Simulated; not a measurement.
**BH₇SeSi₂: reading failed and doubtful runs**

Aim: try 3 inputs for BH₇SeSi₂ as typed, read how each ends, and find what has to change.

Computed with an electronic-structure code, Gaussian basis. Level: the settings change from run to run.

## Step 1: The molecule

An earlier PBE0-D4 in a triple-zeta def2 set relaxation fixed the geometry.

11 atoms, charge 0, spin multiplicity 1.

Atoms are counted from 1 here; the program's logs count them from 0.

Bond lengths: B1–Se2 1.908 Å, B1–H5 1.192 Å, B1–H6 1.191 Å, Se2–Si3 2.304 Å, Si3–Si4 2.336 Å, Si3–H7 1.487 Å, Si3–H8 1.486 Å, Si4–H9 1.486 Å, Si4–H10 1.487 Å, Si4–H11 1.488 Å. Angles: Se2–B1–H5 121.1°, Se2–B1–H6 116.5°, H5–B1–H6 122.4°, B1–Se2–Si3 98.0°, Se2–Si3–Si4 109.0°, Se2–Si3–H7 106.3°, Se2–Si3–H8 109.0°, Si4–Si3–H7 111.2°, Si4–Si3–H8 112.3°, H7–Si3–H8 108.8°, Si3–Si4–H9 109.3°, Si3–Si4–H10 108.8°, Si3–Si4–H11 111.1°, H9–Si4–H10 109.2°, H9–Si4–H11 109.2°, H10–Si4–H11 109.2°.

## Step 2: Try 1

Input file in.yaml:

```yaml
crystal:
  periodic: [false, false, false]
  atoms:
    - {symbol: B, position_ang: [-0.712155, 2.045196, 0.957584]}
    - {symbol: Se, position_ang: [1.084382, 1.434216, 1.151854]}
    - {symbol: Si, position_ang: [0.707400, -0.802294, 0.746233]}
    - {symbol: Si, position_ang: [0.053188, -1.073069, -1.479872]}
    - {symbol: H, position_ang: [-1.596283, 1.286935, 0.702803]}
    - {symbol: H, position_ang: [-0.896317, 3.212415, 1.107830]}
    - {symbol: H, position_ang: [1.993962, -1.497054, 1.016526]}
    - {symbol: H, position_ang: [-0.316893, -1.300971, 1.700088]}
    - {symbol: H, position_ang: [-1.166084, -0.262810, -1.735738]}
    - {symbol: H, position_ang: [1.150027, -0.598271, -2.363767]}
    - {symbol: H, position_ang: [-0.235728, -2.501194, -1.782940]}
basis:
  gaussian: {orbitals: "6-311G**", fitting: {mean_field: def2-universal-jkfit}}
total_charge: 1
magnetization: {spin_polarized: true, initial_magnetization: 1}
hamiltonian: {xc: {name: SPW92}}
accuracy: high
```

On the command line:

```bash
$ dft run in.yaml --threads 4 --pin off --events-out ev --progress --plain --max-ram 10444MiB
```

Log:

```text
Error: <dir> can't be read: No such file or directory (os error 2)
```

Run time: 0.05 s. Hardware: 4 threads of Intel Xeon 6975P-C, shared host.

Diagnosis: The program refused the input before any cycle. It says: «<dir> can't be read: No such file or directory (os error 2)» The program finds no basis under the name given. Remedy: choose a basis that the program's library holds for every element. The input also asks for charge 1 and multiplicity 2, not those of the species named; set them back first.

## Step 3: Try 2

Input file in.yaml:

```yaml
crystal:
  periodic: [false, false, false]
  atoms:
    - {symbol: B, position_ang: [-0.712155, 2.045196, 0.957584]}
    - {symbol: Se, position_ang: [1.084382, 1.434216, 1.151854]}
    - {symbol: Si, position_ang: [0.707400, -0.802294, 0.746233]}
    - {symbol: Si, position_ang: [0.053188, -1.073069, -1.479872]}
    - {symbol: H, position_ang: [-1.596283, 1.286935, 0.702803]}
    - {symbol: H, position_ang: [-0.896317, 3.212415, 1.107830]}
    - {symbol: H, position_ang: [1.993962, -1.497054, 1.016526]}
    - {symbol: H, position_ang: [-0.316893, -1.300971, 1.700088]}
    - {symbol: H, position_ang: [-1.166084, -0.262810, -1.735738]}
    - {symbol: H, position_ang: [1.150027, -0.598271, -2.363767]}
    - {symbol: H, position_ang: [-0.235728, -2.501194, -1.782940]}
basis:
  gaussian: {orbitals: def2-TZVPP, nuclear_model: gaussian}
magnetization: {spin_polarized: true, initial_magnetization: 4}
hamiltonian: {xc: {name: PBE0}, dispersion: d4}
output: {forces: true}
```

Same command.

Log, cut to the lines that bear on the results:

```text
Functional definition: PBE0
  name "PBE0"
  cite "Adamo & Barone, J. Chem. Phys. 110, 6158 (1999) doi:10.1063/1.478522"
  cite "Perdew, Burke & Ernzerhof, Phys. Rev. Lett. 77, 3865 (1996) doi:10.1103/PhysRevLett.77.3865"
  parent pbe
[...]
1576 factors; their error is unknown
[...]
mean field -81871.38873650 eV, -3008.7180416458 hartree, gradient 7.6e-6 eV, S^2 6.010701; 6 other end points of the search recorded, 0 dependent functions left out
[...]
reference -81871.38877749 eV, -3008.7180431522 hartree; 39, 35 occupied and 222, 226 virtual orbitals, 1576 factors
Total energy: -81871.64077489 eV, -3008.7273038860 hartree
Atom 0 at    -0.712155     2.045196     0.957584 Å, force    -0.557889     1.226665    -0.005831 eV/Å
Atom 1 at     1.084382     1.434216     1.151854 Å, force     1.666895     2.989705     1.037270 eV/Å
Atom 2 at     0.707400    -0.802294     0.746233 Å, force    -0.255559    -3.875622    -0.640030 eV/Å
Atom 3 at     0.053188    -1.073069    -1.479872 Å, force    -0.157353    -0.260754    -0.288234 eV/Å
Atom 4 at    -1.596283     1.286935     0.702803 Å, force    -0.239923    -0.508762     0.057309 eV/Å
Atom 5 at    -0.896317     3.212415     1.107830 Å, force    -0.312230     0.260634    -0.136151 eV/Å
Atom 6 at     1.993962    -1.497054     1.016526 Å, force     0.022095     0.209934    -0.066818 eV/Å
Atom 7 at    -0.316893    -1.300971     1.700088 Å, force    -0.161098     0.058430    -0.046397 eV/Å
Atom 8 at    -1.166084    -0.262810    -1.735738 Å, force    -0.042567     0.017895     0.165826 eV/Å
Atom 9 at     1.150027    -0.598271    -2.363767 Å, force     0.104208     0.003733     0.151990 eV/Å
Atom 10 at    -0.235728    -2.501194    -1.782940 Å, force    -0.066578    -0.121857    -0.228936 eV/Å
Dipole moment:     0.360796    -0.113625    -0.099223 e Å
```

Wall time 13 s (4 threads of Intel Xeon 6975P-C, shared host); peak memory 1.1 GiB.

Diagnosis: It ended without an error, which proves nothing about the input. The spin is set far too high for this molecule. It asks for 4 unpaired electrons; the ground state has 0. Its energy belongs to an excited spin state, not the ground state. Fix: set initial_magnetization back to that of the ground state.

## Step 4: Try 3

Input file in.yaml:

```yaml
crystal:
  periodic: [false, false, false]
  atoms:
    - {symbol: B, position_ang: [-1.566741, 4.499431, 2.106685]}
    - {symbol: Se, position_ang: [2.385641, 3.155275, 2.534078]}
    - {symbol: Si, position_ang: [1.556280, -1.765046, 1.641712]}
    - {symbol: Si, position_ang: [0.117014, -2.360753, -3.255718]}
    - {symbol: H, position_ang: [-3.511822, 2.831257, 1.546167]}
    - {symbol: H, position_ang: [-1.971898, 7.067313, 2.437226]}
    - {symbol: H, position_ang: [4.386716, -3.293518, 2.236357]}
    - {symbol: H, position_ang: [-0.697165, -2.862136, 3.740194]}
    - {symbol: H, position_ang: [-2.565384, -0.578183, -3.818624]}
    - {symbol: H, position_ang: [2.530060, -1.316195, -5.200288]}
    - {symbol: H, position_ang: [-0.518601, -5.502627, -3.922469]}
basis:
  gaussian: {orbitals: def2-mTZVPP, point_charges: [{charge: 1.00, position_ang: [6.100, 0.685, 0.180]}]}
hamiltonian: {xc: {name: B3LYP}, dispersion: d4}
```

Launched as before.

Log, cut to the lines that bear on the results:

```text
Functional definition: B3LYP
  name "B3LYP"
  cite "Stephens, Devlin, Chabalowski & Frisch, J. Phys. Chem. 98, 11623 (1994) doi:10.1021/j100096a001"
  cite "Becke, Phys. Rev. A 38, 3098 (1988) doi:10.1103/PhysRevA.38.3098"
  cite "Lee, Yang & Parr, Phys. Rev. B 37, 785 (1988) doi:10.1103/PhysRevB.37.785"
  cite "Vosko, Wilk & Nusair, Can. J. Phys. 58, 1200 (1980) doi:10.1139/p80-159"
[...]
1328 factors; integrals over basis functions are off by at most 5.0e-4 eV
[...]
mean field -81860.91125310 eV, -3008.3330012330 hartree, gradient 1.5e-6 eV, S^2 0.000000; 10 other end points of the search recorded, 0 dependent functions left out
reference -81860.91180248 eV, -3008.3330214224 hartree; 37, 37 occupied and 107, 107 virtual orbitals, 1328 factors
Total energy: -81861.13155441 eV, -3008.3410971568 hartree
```

It took 16 s on 4 threads of Intel Xeon 6975P-C, shared host.

**Diagnosis.** The run converged, but a converged run isn't a right one. The geometry is stretched to more than twice its size. The shortest distance is 2.62 Å (B1–H6), against 1.19 Å in the relaxed molecule. Its energy is no property of the relaxed molecule. Cure: use the relaxed coordinates, and remove the point charge.

## Step 5: How the tries ended

| try | level | ended | cause | time |
| --- | --- | --- | --- | --- |
| 1 | SPW92/6-311G** | refused | the program finds no basis under the name given | 0.05 s |
| 2 | PBE0/def2-TZVPP | converged | the spin is set far too high for this molecule | 13 s |
| 3 | B3LYP/def2-mTZVPP | converged | the geometry is stretched to more than twice its size | 16 s |

**Reading.** 1 refused, 2 converged. A refusal costs next to no computing time. The dangerous case is the input that converges on a wrong geometry, charge, spin, basis or grid: often only a look at the input shows it.
